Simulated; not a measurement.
# PtSe2: Ta on a Pt site

What does Ta on a Pt site do to the electrons of PtSe2 (P-3m1 host)? The defect is relaxed in a supercell and its densities are compared with the perfect crystal's.

The COD entry's cell or inner coordinates are ideal or old and differ from later refinements, so a difference from it is no clean test against experiment.

Program: an electronic-structure code. Level of theory: DFT PBE, scalar-relativistic, plane waves, PAW. These are calculated values, not measurements.

2 further runs of the same task are left out: 2 that didn't finish.

## Step 1: Starting point

The structure is trigonal, space group P-3m1 (No. 164). Conventional cell: a = 3.724 Å, b = 3.724 Å, c = 5.062 Å, α = 90.00°, β = 90.00°, γ = 120.00°. Around Pt (site symmetry -3m) lie 6 Se at 2.49 Å. Around Se (site symmetry 3m) lie 3 Pt at 2.49 Å.

Coordinates:

```
Pt Se
1.0
    11.17200    0.00000    0.00000
    -5.58600    9.67524    0.00000
     0.00000    0.00000   10.12400
Pt Se
18 36
Direct
  0.00000 0.00000 0.00000
  0.00000 0.00000 0.50000
  0.00000 0.33333 0.00000
  0.00000 0.33333 0.50000
  0.00000 0.66667 0.00000
  0.00000 0.66667 0.50000
  0.33333 0.00000 0.00000
  0.33333 0.00000 0.50000
  0.33333 0.33333 0.00000
  0.33333 0.33333 0.50000
  0.33333 0.66667 0.00000
  0.33333 0.66667 0.50000
  0.66667 0.00000 0.00000
  0.66667 0.00000 0.50000
  0.66667 0.33333 0.00000
  0.66667 0.33333 0.50000
  0.66667 0.66667 0.00000
  0.66667 0.66667 0.50000
  0.11111 0.22222 0.12500
  0.11111 0.22222 0.62500
  0.11111 0.55556 0.12500
  0.11111 0.55556 0.62500
  0.11111 0.88889 0.12500
  0.11111 0.88889 0.62500
  0.44444 0.22222 0.12500
  0.44444 0.22222 0.62500
  0.44444 0.55556 0.12500
  0.44444 0.55556 0.62500
  0.44444 0.88889 0.12500
  0.44444 0.88889 0.62500
  0.77778 0.22222 0.12500
  0.77778 0.22222 0.62500
  0.77778 0.55556 0.12500
  0.77778 0.55556 0.62500
  0.77778 0.88889 0.12500
  0.77778 0.88889 0.62500
  0.22222 0.11111 0.37500
  0.22222 0.11111 0.87500
  0.22222 0.44444 0.37500
  0.22222 0.44444 0.87500
  0.22222 0.77778 0.37500
  0.22222 0.77778 0.87500
  0.55556 0.11111 0.37500
  0.55556 0.11111 0.87500
  0.55556 0.44444 0.37500
  0.55556 0.44444 0.87500
  0.55556 0.77778 0.37500
  0.55556 0.77778 0.87500
  0.88889 0.11111 0.37500
  0.88889 0.11111 0.87500
  0.88889 0.44444 0.37500
  0.88889 0.44444 0.87500
  0.88889 0.77778 0.37500
  0.88889 0.77778 0.87500
```

The runs take a perfect supercell of 54 atoms; the defect goes to fractional position (0.000, 0.000, 0.000).

## Step 2: The perfect supercell

File input.yaml:

```yaml
crystal:
  lattice:
    - [11.172, 0.0, 0.0]
    - [-5.586, 9.675236, 0.0]
    - [0.0, 0.0, 10.124]
  atoms:
    - { symbol: Pt, position: [0.0, 0.0, 0.0] }
    - { symbol: Pt, position: [0.0, 0.0, 0.5] }
    - { symbol: Pt, position: [0.0, 0.333333, 0.0] }
    - { symbol: Pt, position: [0.0, 0.333333, 0.5] }
    - { symbol: Pt, position: [0.0, 0.666667, 0.0] }
    - { symbol: Pt, position: [0.0, 0.666667, 0.5] }
    - { symbol: Pt, position: [0.333333, 0.0, 0.0] }
    - { symbol: Pt, position: [0.333333, 0.0, 0.5] }
    - { symbol: Pt, position: [0.333333, 0.333333, 0.0] }
    - { symbol: Pt, position: [0.333333, 0.333333, 0.5] }
    - { symbol: Pt, position: [0.333333, 0.666667, 0.0] }
    - { symbol: Pt, position: [0.333333, 0.666667, 0.5] }
    - { symbol: Pt, position: [0.666667, 0.0, 0.0] }
    - { symbol: Pt, position: [0.666667, 0.0, 0.5] }
    - { symbol: Pt, position: [0.666667, 0.333333, 0.0] }
    - { symbol: Pt, position: [0.666667, 0.333333, 0.5] }
    - { symbol: Pt, position: [0.666667, 0.666667, 0.0] }
    - { symbol: Pt, position: [0.666667, 0.666667, 0.5] }
    - { symbol: Se, position: [0.111111, 0.222222, 0.125] }
    - { symbol: Se, position: [0.111111, 0.222222, 0.625] }
    - { symbol: Se, position: [0.111111, 0.555556, 0.125] }
    - { symbol: Se, position: [0.111111, 0.555556, 0.625] }
    - { symbol: Se, position: [0.111111, 0.888889, 0.125] }
    - { symbol: Se, position: [0.111111, 0.888889, 0.625] }
    - { symbol: Se, position: [0.444444, 0.222222, 0.125] }
    - { symbol: Se, position: [0.444444, 0.222222, 0.625] }
    - { symbol: Se, position: [0.444444, 0.555556, 0.125] }
    - { symbol: Se, position: [0.444444, 0.555556, 0.625] }
    - { symbol: Se, position: [0.444444, 0.888889, 0.125] }
    - { symbol: Se, position: [0.444444, 0.888889, 0.625] }
    - { symbol: Se, position: [0.777778, 0.222222, 0.125] }
    - { symbol: Se, position: [0.777778, 0.222222, 0.625] }
    - { symbol: Se, position: [0.777778, 0.555556, 0.125] }
    - { symbol: Se, position: [0.777778, 0.555556, 0.625] }
    - { symbol: Se, position: [0.777778, 0.888889, 0.125] }
    - { symbol: Se, position: [0.777778, 0.888889, 0.625] }
    - { symbol: Se, position: [0.222222, 0.111111, 0.375] }
    - { symbol: Se, position: [0.222222, 0.111111, 0.875] }
    - { symbol: Se, position: [0.222222, 0.444444, 0.375] }
    - { symbol: Se, position: [0.222222, 0.444444, 0.875] }
    - { symbol: Se, position: [0.222222, 0.777778, 0.375] }
    - { symbol: Se, position: [0.222222, 0.777778, 0.875] }
    - { symbol: Se, position: [0.555556, 0.111111, 0.375] }
    - { symbol: Se, position: [0.555556, 0.111111, 0.875] }
    - { symbol: Se, position: [0.555556, 0.444444, 0.375] }
    - { symbol: Se, position: [0.555556, 0.444444, 0.875] }
    - { symbol: Se, position: [0.555556, 0.777778, 0.375] }
    - { symbol: Se, position: [0.555556, 0.777778, 0.875] }
    - { symbol: Se, position: [0.888889, 0.111111, 0.375] }
    - { symbol: Se, position: [0.888889, 0.111111, 0.875] }
    - { symbol: Se, position: [0.888889, 0.444444, 0.375] }
    - { symbol: Se, position: [0.888889, 0.444444, 0.875] }
    - { symbol: Se, position: [0.888889, 0.777778, 0.375] }
    - { symbol: Se, position: [0.888889, 0.777778, 0.875] }
basis:
  ecutwfc: 420
  fft_grid_basis: typed
kpoints:
  mp_grid: { grid: [3, 3, 1] }
hamiltonian:
  xc: pbe
  pseudopotentials: { kind: paw }
scf:
  occupations: { method: gaussian, width: 0.05 }
output:
  forces: true
  stress: false
  eigenvalues: true
  bader: false
  write_density: true
  volumetric_format: npy
```

Command:

```console
$ dft run input.yaml --threads 8 --pin off --max-ram 16384MiB --backend cpu --events-out ev --progress --plain --runs-dir out
```

The program printed, cut to the lines that bear on the results:

```text
Warning: the atoms were moved onto the symmetric positions of the space group found under crystal.symmetry.tolerance 1.0e-5 (fractional; no operation is sought that the atoms, as they stand in a round, miss by more than twice it, and no atom is moved by as much as it), and the run uses [...]
Warning: RAYON_NUM_THREADS=8 ignored (pool sized by the plan → 8); use --threads N
[...]
Pseudopotentials: kind: paw
Pseudopotential: Pt, paw, valence charge 18, recommended cutoff 420 eV (normal), Pt.paw
Pseudopotential: Se, paw, valence charge 16, recommended cutoff 420 eV (normal), Se.paw
Functional definition: PBE
[...]
Crystal: 54 atoms, lattice volume = 1094.321 Å³
Basis set: ecut = 420 eV, 21339 PW (Γ), exchange–correlation on 150×150×144 points (8 copies of the dense FFT grid, shifted against one another)
Bands: 540, of which v1, the nominal top of the filled ones, is band 450 counted from 1 (449 counted from 0)
Symmetry: 216 space group operations
Space group: P-3m1 (ITA 164), of the structure as read, at distance tolerance 1.0e-4 Å
k-points: 3 of 9
[...]
SCF iter   1: F=—  HF=-422320.563066 eV  |F-HF|=—  |Δ(HF+E_count)|=         —  Δρ=2.95e-3  dr2=7.44e-2  ethr=1.77e-3  ⟨swp⟩=5.7  Hψ=5538  notcnv=0  defer=51
[...]
SCF iter   7: F=-422320.577205 eV  HF=-422320.577204 eV  |F-HF|=2.85e-9  |Δ(HF+E_count)|=   2.29e-7  Δρ=5.17e-7  dr2=2.59e-9  ethr=1.11e-11  ⟨swp⟩=8.0  Hψ=5688  notcnv=0
[...]
SCF converged after 7 iterations
Free energy (F): -422320.577205 eV
[...]
E sigma→0 (E₀):  -422320.564638 eV
Entropy (-TS):   -0.025133 eV (-0.465 meV/atom)
Fermi energy:    13.347469 eV
[...]
--- Forces (eV/Å), atoms counted from 1 ---
  atom   1  Pt    -0.00000000     0.00000000     0.00000000
  atom   2  Pt     0.00000000     0.00000000     0.00000000
  atom   3  Pt    -0.00000000    -0.00000000     0.00000000
  atom   4  Pt     0.00000000     0.00000000    -0.00000000
  atom   5  Pt     0.00000000     0.00000000    -0.00000000
  atom   6  Pt     0.00000000    -0.00000000     0.00000000
  atom   7  Pt     0.00000000    -0.00000000    -0.00000000
  atom   8  Pt     0.00000000    -0.00000000     0.00000000
[...]
--- Band table (eV) ---
[...]
```

Wall time 18 s (8 threads of Arm Neoverse V2, shared host); peak memory 6.7 GiB.

## Step 3: Relaxing the defect cell

Atoms within 3.2 Å of the site are nudged at random by about 0.03 Å, and the nearest get small starting moments, so that symmetry and spin can break.

input.yaml, as its differences from that of step 2:

```diff
@@ -6,3 +6,3 @@
   atoms:
-    - { symbol: Pt, position: [0.0, 0.0, 0.0] }
+    - { symbol: Ta, position: [0.0028717782, 0.0012140125, 0.001984913], spin: 0.5 }
     - { symbol: Pt, position: [0.0, 0.0, 0.5] }
@@ -24,3 +24,3 @@
     - { symbol: Pt, position: [0.666667, 0.666667, 0.5] }
-    - { symbol: Se, position: [0.111111, 0.222222, 0.125] }
+    - { symbol: Se, position: [0.1128373974, 0.2201789382, 0.1242096396], spin: 0.5 }
     - { symbol: Se, position: [0.111111, 0.222222, 0.625] }
@@ -28,3 +28,3 @@
     - { symbol: Se, position: [0.111111, 0.555556, 0.625] }
-    - { symbol: Se, position: [0.111111, 0.888889, 0.125] }
+    - { symbol: Se, position: [0.1099526347, 0.889957925, 0.1315472811], spin: 0.5 }
     - { symbol: Se, position: [0.111111, 0.888889, 0.625] }
@@ -40,6 +40,6 @@
     - { symbol: Se, position: [0.777778, 0.555556, 0.625] }
-    - { symbol: Se, position: [0.777778, 0.888889, 0.125] }
+    - { symbol: Se, position: [0.778224658, 0.8866746353, 0.1289180559], spin: 0.5 }
     - { symbol: Se, position: [0.777778, 0.888889, 0.625] }
     - { symbol: Se, position: [0.222222, 0.111111, 0.375] }
-    - { symbol: Se, position: [0.222222, 0.111111, 0.875] }
+    - { symbol: Se, position: [0.2257837809, 0.1136125539, 0.8711621012], spin: 0.5 }
     - { symbol: Se, position: [0.222222, 0.444444, 0.375] }
@@ -55,3 +55,3 @@
     - { symbol: Se, position: [0.888889, 0.111111, 0.375] }
-    - { symbol: Se, position: [0.888889, 0.111111, 0.875] }
+    - { symbol: Se, position: [0.8893316927, 0.1102913051, 0.8743533175], spin: 0.5 }
     - { symbol: Se, position: [0.888889, 0.444444, 0.375] }
@@ -59,3 +59,5 @@
     - { symbol: Se, position: [0.888889, 0.777778, 0.375] }
-    - { symbol: Se, position: [0.888889, 0.777778, 0.875] }
+    - { symbol: Se, position: [0.891232481, 0.7798003378, 0.870184927], spin: 0.5 }
+magnetization:
+  spin_polarized: true
 basis:
@@ -73,5 +75,10 @@
   stress: false
-  eigenvalues: true
+  eigenvalues: false
   bader: false
-  write_density: true
+  write_density: false
   volumetric_format: npy
+  populations: true
+relax:
+  adjacent_minimum: "off"
+  max_steps: 30
+  f_tol: 0.05
```

Command:

```console
$ dft run input.yaml --threads 8 --pin off --max-ram 16384MiB --backend cpu --events-out ev --progress --plain --runs-dir out
```

The program printed:

```text
settings of this run that can trade accuracy for cost: output.eigenvalues: false. Do not mix this run's numbers with those of runs without the same settings; the input reference describes each key
Warning: RAYON_NUM_THREADS=8 ignored (pool sized by the plan → 8); use --threads N
Engine: dft, aarch64-unknown-linux-gnu
[... 1 set-up line as earlier in the session ...]
Pseudopotential: Ta, paw, valence charge 13, recommended cutoff 420 eV (normal), Ta.paw
[... 3 set-up lines as earlier in the session ...]
  parameter kappa = 0.804
  parameter beta = 0.06672455060314922
  exchange = pbe_x(kappa = kappa, mu = beta*pi^2/3)
  correlation = pbe_c(beta = beta)
Crystal: 54 atoms, lattice volume = 1094.321 Å³
Basis set: ecut = 420 eV, 21339 PW (Γ), exchange–correlation on 150×150×144 points (8 copies of the dense FFT grid, shifted against one another)
Bands: 540, of which v1, the nominal top of the filled ones, is band 448 counted from 1 (447 counted from 0)
Symmetry: 1 space group operations
Space group: P1 (ITA 1), of the structure as read, at distance tolerance 1.0e-4 Å
Magnetic group: BNS 1.1 (UNI 1), of the structure as read, at distance tolerance 1.0e-4 Å
k-points: 5 of 9 (time reversal used)
Non-local potential: Ta, projectors of the file, l = 0: 3, l = 1: 2, l = 2: 2, l = 3: 1
Non-local potential: Pt, projectors of the file, l = 0: 3, l = 1: 2, l = 2: 2, l = 3: 1
Non-local potential: Se, projectors of the file, l = 0: 2, l = 1: 2, l = 2: 3, l = 3: 1
PAW form: soft (Blöchl's): semilocal exchange-correlation on the pseudo side does not see the compensation charge
PAW one-centre angular grid: Ta, 590 points (default); XC on 64 Gauss nodes
PAW one-centre angular grid: Pt, 590 points (default); XC on 64 Gauss nodes
PAW one-centre angular grid: Se, 590 points (default); XC on 64 Gauss nodes
Initial density: superposition of atomic densities (chi_scale 0.1, normalization cell, long waves kept (reshape's long-wave potential 0.29 eV rms))
Starting moments: Σ|m| = 3.5 μB on 7 of 54 sites
Initial wavefunctions: pseudopotential atomic-orbital guess
Functional: x = pbe(κ = 0.804, μ = 0.2195149727645171), c = pbe(β = 0.06672455060314922)
SCF iter   1: F=—  HF=-419743.944439 eV  |F-HF|=—  |Δ(HF+E_count)|=         —  Δρ=4.40e-2 (↑4.34e-2 ↓4.40e-2)  dr2=1.76e2  dr2_m=1.22e-1  M=1.433 μB ∫|m|=1.611 μB  β_m=0.30  ethr=3.10e-3  ⟨swp⟩=5.7  Hψ=18650  notcnv=0  defer=59
Mixer restart at iter 1: flushing history
preconditioner: auto → Kerker (q_TF=auto, 2.638 Å⁻¹)  [metal: Δε(μ)=0.008 eV  Ē_g=9.955 eV  σ=0.050 eV  W_gap=0.09  n_scr=332 (ndim 8)  ℏωp=22.2 eV  f_vac=0.016  D(μ)=20.97/eV (n_scr^D=132)]
spin=Collinear: Kerker preconditioning applied to the charge; magnetization (m = ρ↑ − ρ↓) channel mixes plain (no charge-response kernel on spin).
SCF iter   2: F=—  HF=-419735.430876 eV  |F-HF|=—  |Δ(HF+E_count)|=    8.51e0  Δρ=2.60e-2 (↑2.53e-2 ↓2.60e-2)  dr2=8.56e1  dr2_m=6.85e-2  M=1.595 μB ∫|m|=1.693 μB  β_m=0.48  ethr=3.10e-3  ⟨swp⟩=2.0  Hψ=7044  notcnv=0  defer=844
SCF iter   3: F=—  HF=-419729.489866 eV  |F-HF|=—  |Δ(HF+E_count)|=    5.94e0  Δρ=8.51e-3 (↑7.81e-3 ↓8.51e-3)  dr2=2.10e1  dr2_m=1.68e-2  M=1.311 μB ∫|m|=1.366 μB  β_m=0.67  ethr=3.10e-3  ⟨swp⟩=2.5  Hψ=8278  notcnv=0  defer=849
SCF iter   4: F=—  HF=-419728.155778 eV  |F-HF|=—  |Δ(HF+E_count)|=    1.33e0  Δρ=5.97e-3 (↑5.97e-3 ↓4.80e-3)  dr2=2.87e0  dr2_m=1.18e-2  M=1.054 μB ∫|m|=1.152 μB  β_m=0.84  ethr=2.35e-3  ⟨swp⟩=2.8  Hψ=6271  notcnv=0  defer=825
SCF iter   5: F=—  HF=-419729.209321 eV  |F-HF|=—  |Δ(HF+E_count)|=    1.05e0  Δρ=2.84e-3 (↑2.84e-3 ↓2.45e-3)  dr2=8.48e-1  dr2_m=1.68e-3  M=0.949 μB ∫|m|=1.044 μB  β_m=0.86  ethr=3.21e-4  ⟨swp⟩=3.3  Hψ=9933  notcnv=0  defer=829
[... 128 lines left out ...]
    - { symbol: Se, position: [0.44053650373212305, 0.5518652674453125, 0.12795510756701173] }
    - { symbol: Se, position: [0.4465593834255694, 0.5555773846264955, 0.6330397554891447] }
    - { symbol: Se, position: [0.4407592803634153, 0.8887142428580754, 0.12801247706697028] }
    - { symbol: Se, position: [0.446528218163555, 0.8907344853298983, 0.6329781043969025] }
    - { symbol: Se, position: [0.7745335603529647, 0.2207366866401999, 0.12955706463794317] }
    - { symbol: Se, position: [0.7777023928620713, 0.2241390755671103, 0.6282379872607867] }
    - { symbol: Se, position: [0.7744838751943972, 0.5538768276505794, 0.1295400915849193] }
    - { symbol: Se, position: [0.7777048662777075, 0.5534533651200576, 0.6280104410848684] }
    - { symbol: Se, position: [0.7873538877669174, 0.8934983270525598, 0.12736105596981945] }
    - { symbol: Se, position: [0.7774607768883024, 0.8887118469524069, 0.6291151505265729] }
    - { symbol: Se, position: [0.2245850512741322, 0.11225447339536238, 0.37251548517442207] }
    - { symbol: Se, position: [0.23142138579098098, 0.11555050918074923, 0.8398098454874091] }
    - { symbol: Se, position: [0.22577080331533805, 0.44884628015618894, 0.3744954140324127] }
    - { symbol: Se, position: [0.21788351839300618, 0.4424858808224735, 0.8698540246840989] }
    - { symbol: Se, position: [0.22595905041639067, 0.7766133314849213, 0.3745785832598171] }
    - { symbol: Se, position: [0.21798174931041608, 0.7755249490132742, 0.8699473937881311] }
    - { symbol: Se, position: [0.5561703713903741, 0.11034442002179072, 0.36815394884100566] }
    - { symbol: Se, position: [0.5501838173239717, 0.10736788072284237, 0.8721346665241112] }
    - { symbol: Se, position: [0.5561619467221108, 0.4456385771485513, 0.36814986954771495] }
    - { symbol: Se, position: [0.5500623449808367, 0.4426690266107246, 0.8719900301774828] }
    - { symbol: Se, position: [0.553356067172385, 0.7765804425980531, 0.3703869788774262] }
    - { symbol: Se, position: [0.5547708655294499, 0.7774214806473605, 0.8712657387429801] }
    - { symbol: Se, position: [0.8879106571736303, 0.11093393221738089, 0.3705388413160066] }
    - { symbol: Se, position: [0.8904039283962129, 0.10688407784117737, 0.8700476503888716] }
    - { symbol: Se, position: [0.8921728941329883, 0.4459836880527832, 0.36678265476342736] }
    - { symbol: Se, position: [0.8842846304087006, 0.44233375897646876, 0.8692091634698055] }
    - { symbol: Se, position: [0.8879366858401789, 0.7768533509117868, 0.37050746873746] }
    - { symbol: Se, position: [0.8897478435990622, 0.7832016562557379, 0.8694764523965359] }
--- Löwdin populations: 54 sites ---
  site symbol       q [e]    m [muB]
     0     Ta     12.3631    -0.0000
     1     Pt     17.4920    -0.0000
     2     Pt     17.5040    -0.0000
     3     Pt     17.4974    -0.0000
     4     Pt     17.5054    -0.0000
     5     Pt     17.4976    -0.0000
     6     Pt     17.5102    -0.0000
     7     Pt     17.4963    -0.0000
     8     Pt     17.5102    -0.0000
     9     Pt     17.4964    -0.0000
    10     Pt     17.4896    -0.0000
    11     Pt     17.4817    -0.0000
    12     Pt     17.4932    -0.0000
    13     Pt     17.4956    -0.0000
    14     Pt     17.4891    -0.0000
    15     Pt     17.4817    -0.0000
    16     Pt     17.4931    -0.0000
    17     Pt     17.4958    -0.0000
    18     Se     16.1664     0.0000
    19     Se     16.1555     0.0000
    20     Se     16.1348    -0.0000
    21     Se     16.1533     0.0000
    22     Se     16.1652     0.0000
    23     Se     16.1558     0.0000
    24     Se     16.1653    -0.0000
    25     Se     16.1395     0.0000
    26     Se     16.1172     0.0000
    27     Se     16.1650    -0.0000
    28     Se     16.1183     0.0000
    29     Se     16.1640     0.0000
    30     Se     16.1579    -0.0000
    31     Se     16.1547    -0.0000
    32     Se     16.1586    -0.0000
    33     Se     16.1543     0.0000
    34     Se     16.2147     0.0000
    35     Se     16.1486    -0.0000
    36     Se     16.1624    -0.0000
    37     Se     16.1403     0.0000
    38     Se     16.1465    -0.0000
    39     Se     16.1679    -0.0000
    40     Se     16.1454    -0.0000
    41     Se     16.1681    -0.0000
    42     Se     16.1567    -0.0000
    43     Se     16.1297    -0.0000
    44     Se     16.1563     0.0000
    45     Se     16.1300    -0.0000
    46     Se     16.1613    -0.0000
    47     Se     16.1509     0.0000
    48     Se     16.1542    -0.0000
    49     Se     16.2193     0.0000
    50     Se     16.1680    -0.0000
    51     Se     16.0984    -0.0000
    52     Se     16.1541    -0.0000
    53     Se     16.2170    -0.0000
  spilling = 0.004013 (of n_electrons = 895.000000)
settings of this run that can trade accuracy for cost: output.eigenvalues: false. Do not mix this run's numbers with those of runs without the same settings; the input reference describes each key
```

Run time: 37 min. Hardware: 8 threads of Arm Neoverse V2, shared host; peak memory 9.4 GiB.

| step | energy from step 1 (eV) | largest force component (eV/Å) |
| --- | --- | --- |
| 1 | 0.000 | 1.663 |
| 2 | -0.733 | 0.573 |
| 3 | -1.037 | 0.968 |
| 4 | -1.179 | 0.749 |
| 5 | -1.175 | 0.552 |
| 6 | -1.237 | 0.230 |
| 7 | -1.243 | 0.098 |
| 8 | -1.247 | 0.075 |
| 9 | -1.248 | 0.031 |

[end of part 1 of 2]
